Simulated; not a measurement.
# CH₆BClOSn: a spread of methods and bases, part 2 of 2

Gaussian basis; the settings change from run to run. Earlier steps stand in the parts before.

### Step 8. PBE/x2c-TZVPPall

Options: the search for lower states set to off.

The input, in.yaml:

```yaml
crystal:
  periodic: [false, false, false]
  atoms:
    - {symbol: B, position_ang: [1.082840, -0.313436, 1.871936]}
    - {symbol: C, position_ang: [0.126703, 0.203351, 0.745376]}
    - {symbol: Cl, position_ang: [0.167266, -1.986952, 1.384124]}
    - {symbol: O, position_ang: [0.489994, 0.427747, -0.462412]}
    - {symbol: Sn, position_ang: [-0.787737, 0.418278, -2.043318]}
    - {symbol: H, position_ang: [0.767058, -0.015831, 2.990132]}
    - {symbol: H, position_ang: [2.243032, -0.382743, 1.585791]}
    - {symbol: H, position_ang: [-0.944834, 0.329830, 0.961130]}
    - {symbol: H, position_ang: [-2.302258, 0.627863, -1.302501]}
    - {symbol: H, position_ang: [-0.244607, 1.733976, -2.962194]}
    - {symbol: H, position_ang: [-0.532057, -1.099183, -2.747364]}
basis:
  gaussian: {orbitals: x2c-TZVPPall}
hamiltonian: {xc: {name: PBE}}
scf: {lower_state_search: off}
output: {forces: true}
```

Started as:

```sh
$ dft run in.yaml --threads 4 --pin off --events-out ev --progress --plain --max-ram 10444MiB
```

The program printed:

```text
Functional definition: PBE
  name "PBE"
  cite "Perdew, Burke & Ernzerhof, Phys. Rev. Lett. 77, 3865 (1996) doi:10.1103/PhysRevLett.77.3865"
  parent pbe
  parameter kappa = 0.804
  parameter beta = 0.06672455060314922
  exchange = pbe_x(kappa = kappa, mu = beta*pi^2/3)
  correlation = pbe_c(beta = beta)
these checks for a lower state are left out or cut short: stability, starts, cluster_reference, orbital_swaps, neighbouring_geometries, increment
1720 factors; their error is unknown
mean field evaluation 1: about -184465.1718 eV, gradient 6.9e1 eV
mean field evaluation 2: about -184360.1591 eV, gradient 2.0e2 eV
mean field evaluation 4: about -184475.5674 eV, gradient 2.2e1 eV
mean field evaluation 8: about -184476.5485 eV, gradient 2.1e-1 eV
mean field evaluation 16: about -184476.5257 eV, gradient 1.5e-3 eV
mean field -184476.52568859 eV, -6779.3872763756 hartree, gradient 5.3e-6 eV, S^2 0.000000; 0 other end points of the search recorded, 0 dependent functions left out
the calculation of the forces begins
reference -184476.52573789 eV, -6779.3872781871 hartree; 46, 46 occupied and 233, 233 virtual orbitals, 1720 factors
Total energy: -184476.52573789 eV, -6779.3872781871 hartree
Relativity: scalar
Atom 0 at     1.082840    -0.313436     1.871936 Å, force     0.067933     0.058649     0.013243 eV/Å
Atom 1 at     0.126703     0.203351     0.745376 Å, force    -0.168475    -0.164972     0.687931 eV/Å
Atom 2 at     0.167266    -1.986952     1.384124 Å, force    -0.057586    -0.136380     0.006345 eV/Å
Atom 3 at     0.489994     0.427747    -0.462412 Å, force     0.646955     0.172387    -0.455677 eV/Å
Atom 4 at    -0.787737     0.418278    -2.043318 Å, force    -0.252429     0.034860    -0.283790 eV/Å
Atom 5 at     0.767058    -0.015831     2.990132 Å, force    -0.022270     0.033307     0.118855 eV/Å
Atom 6 at     2.243032    -0.382743     1.585791 Å, force     0.129337    -0.014329    -0.011921 eV/Å
Atom 7 at    -0.944834     0.329830     0.961130 Å, force    -0.246333     0.024909     0.059219 eV/Å
Atom 8 at    -2.302258     0.627863    -1.302501 Å, force    -0.208852     0.025270     0.088476 eV/Å
Atom 9 at    -0.244607     1.733976    -2.962194 Å, force     0.073943     0.169592    -0.127378 eV/Å
Atom 10 at    -0.532057    -1.099183    -2.747364 Å, force     0.037776    -0.203294    -0.095304 eV/Å
Dipole moment:    -0.679601     0.494126    -1.108487 e Å
Checks for a lower state left out: stability, starts, cluster_reference, orbital_swaps, neighbouring_geometries, increment
```

Wall time 2.3 s (4 threads of Intel Xeon Platinum 8488C, shared host).

Largest force 0.810 eV/Å, dipole 6.68 D.

### Step 9. r2SCANh/ANO-RCC-VTZP

Set apart from the defaults: multiplicity 3, restricted open-shell orbitals, a grid of angular degree 47, D4 dispersion.

in.yaml: that of step 8 with these lines changed.

```diff
@@ -15,5 +15,5 @@
 basis:
-  gaussian: {orbitals: x2c-TZVPPall}
-hamiltonian: {xc: {name: PBE}}
-scf: {lower_state_search: off}
+  gaussian: {orbitals: ANO-RCC-VTZP, final_grid: {core_spheres: 20, valence_spheres: 16, degree: 47}}
+magnetization: {spin_polarized: false, initial_magnetization: 2}
+hamiltonian: {xc: {name: r2SCANh}, dispersion: d4}
 output: {forces: true}
```

Launched as before.

The program printed:

```text
Functional definition: r2SCANh
  name "r2SCANh"
  cite "Bursch, Neugebauer, Ehlert & Grimme, J. Chem. Phys. 156, 134105 (2022) doi:10.1063/5.0086040"
  cite "Furness, Kaplan, Ning, Perdew & Sun, J. Phys. Chem. Lett. 11, 8208 (2020) doi:10.1021/acs.jpclett.0c02405"
  cite "Furness, Kaplan, Ning, Perdew & Sun, J. Phys. Chem. Lett. 11, 9248 (2020) doi:10.1021/acs.jpclett.0c03077"
  parent r2scan
  parameter a = 0.1
  parameter k0 = 0.174
  parameter k1 = 0.065
  parameter a1 = 4.9479
  exchange = (1 - a)*r2scan_x(k0 = k0, k1 = k1, a1 = a1) + a*exact_x
  correlation = r2scan_c
2062 factors; their error is unknown
mean field evaluation 1: about -184474.1744 eV, gradient 6.8e1 eV
mean field evaluation 2: about -184388.8052 eV, gradient 1.9e2 eV
mean field evaluation 4: about -184484.6192 eV, gradient 2.7e1 eV
mean field evaluation 8: about -184487.1377 eV, gradient 1.9e0 eV
mean field evaluation 16: about -184487.2428 eV, gradient 7.9e-2 eV
mean field evaluation 32: about -184487.2428 eV, gradient 3.8e-5 eV
mean field evaluation 64: about -184477.2075 eV, gradient 4.2e1 eV
mean field evaluation 96: about -184482.1433 eV, gradient 4.7e0 eV
mean field -184487.24284295 eV, -6779.7811245339 hartree, gradient 2.2e-5 eV, S^2 2.000000; 6 other end points of the search recorded, 0 dependent functions left out
the calculation of the forces begins
reference -184487.24288820 eV, -6779.7811261968 hartree; 47, 45 occupied and 229, 231 virtual orbitals, 2062 factors
Total energy: -184487.31363184 eV, -6779.7837259776 hartree
Relativity: scalar
Atom 0 at     1.082840    -0.313436     1.871936 Å, force     0.866550    -1.766945     0.934507 eV/Å
Atom 1 at     0.126703     0.203351     0.745376 Å, force    -2.702929     2.904235    -0.300833 eV/Å
Atom 2 at     0.167266    -1.986952     1.384124 Å, force     0.733497    -2.064635     0.870673 eV/Å
Atom 3 at     0.489994     0.427747    -0.462412 Å, force     0.854066     0.259014    -1.723758 eV/Å
Atom 4 at    -0.787737     0.418278    -2.043318 Å, force     0.189092    -0.073829     0.080520 eV/Å
Atom 5 at     0.767058    -0.015831     2.990132 Å, force    -0.285598     0.278301    -0.223199 eV/Å
Atom 6 at     2.243032    -0.382743     1.585791 Å, force    -0.169772     0.142378    -0.154951 eV/Å
Atom 7 at    -0.944834     0.329830     0.961130 Å, force     0.500425     0.364331     0.545209 eV/Å
Atom 8 at    -2.302258     0.627863    -1.302501 Å, force     0.046642    -0.000463    -0.012086 eV/Å
Atom 9 at    -0.244607     1.733976    -2.962194 Å, force     0.012647    -0.021038     0.033589 eV/Å
Atom 10 at    -0.532057    -1.099183    -2.747364 Å, force    -0.044619    -0.021349    -0.049669 eV/Å
Dipole moment:    -0.579991     0.405934    -0.953950 e Å
```

Run time: 77 s. Hardware: 4 threads of Intel Xeon Platinum 8488C, shared host; peak memory 2.4 GiB.

Largest force 3.979 eV/Å, dipole 5.71 D.

### Step 10. The runs in one table

| level | charge | multiplicity | geometry | functions | energy (eV) | time |
| --- | --- | --- | --- | --- | --- | --- |
| B2GP-PLYP/def2-SVPD | 0 | 1 | relaxed | 170 | -22185.427 | 8 s |
| RPA/def2-mTZVP | 0 | 1 | relaxed | 138 | -22207.993 | 3.4 s |
| r2SCAN/def2-TZVP | 0 | 1 | scaled | 216 | -22210.095 | 2.7 s |
| r2SCAN/def2-mTZVP | 0 | 1 | relaxed | 138 | -22212.155 | 5.5 s |
| B3LYP/def2-SVP | 0 | 1 | relaxed, point charge | 116 | -22206.793 | 1.4 s |
| CAM-B3LYP/def2-TZVP | 0 | 1 | relaxed | 216 | -22211.813 | 3.4 s |
| PBE/x2c-TZVPPall | 0 | 1 | relaxed | 279 | -184476.526 | 2.3 s |
| r2SCANh/ANO-RCC-VTZP | 0 | 3 | relaxed | 276 | -184487.314 | 77 s |

### Step 11. Results

This closing draws on all 2 parts.

```
                                         quantity                       value
                                             runs                           8
                                         quickest       B3LYP/def2-SVP, 1.4 s
                                          slowest  r2SCANh/ANO-RCC-VTZP, 77 s
spread of total energies, same state and geometry                 162291.1 eV
                  dipole, same state and geometry              6.68 to 7.27 D
```

What this shows: Run time spans a factor of 53, from B3LYP/def2-SVP to r2SCANh/ANO-RCC-VTZP. The jobs differ in tasks and options as well as level. Total energies at one charge and spin differ by 162291 eV between levels, so only differences within one level mean anything. Some of these runs are scalar-relativistic and others not, which shifts the totals of all-electron atoms past neon by several eV an atom and more; core potentials, where a basis has them, take the core out of the total altogether. At the PBE0-D4/def2-TZVP geometry and in the same state, the sound runs without point charges leave forces up to 0.81 eV/Å (PBE/x2c-TZVPPall), against 4.7 eV/Å where the atoms were moved. At that geometry and state the dipole changes by 9 % between the lowest and highest value.
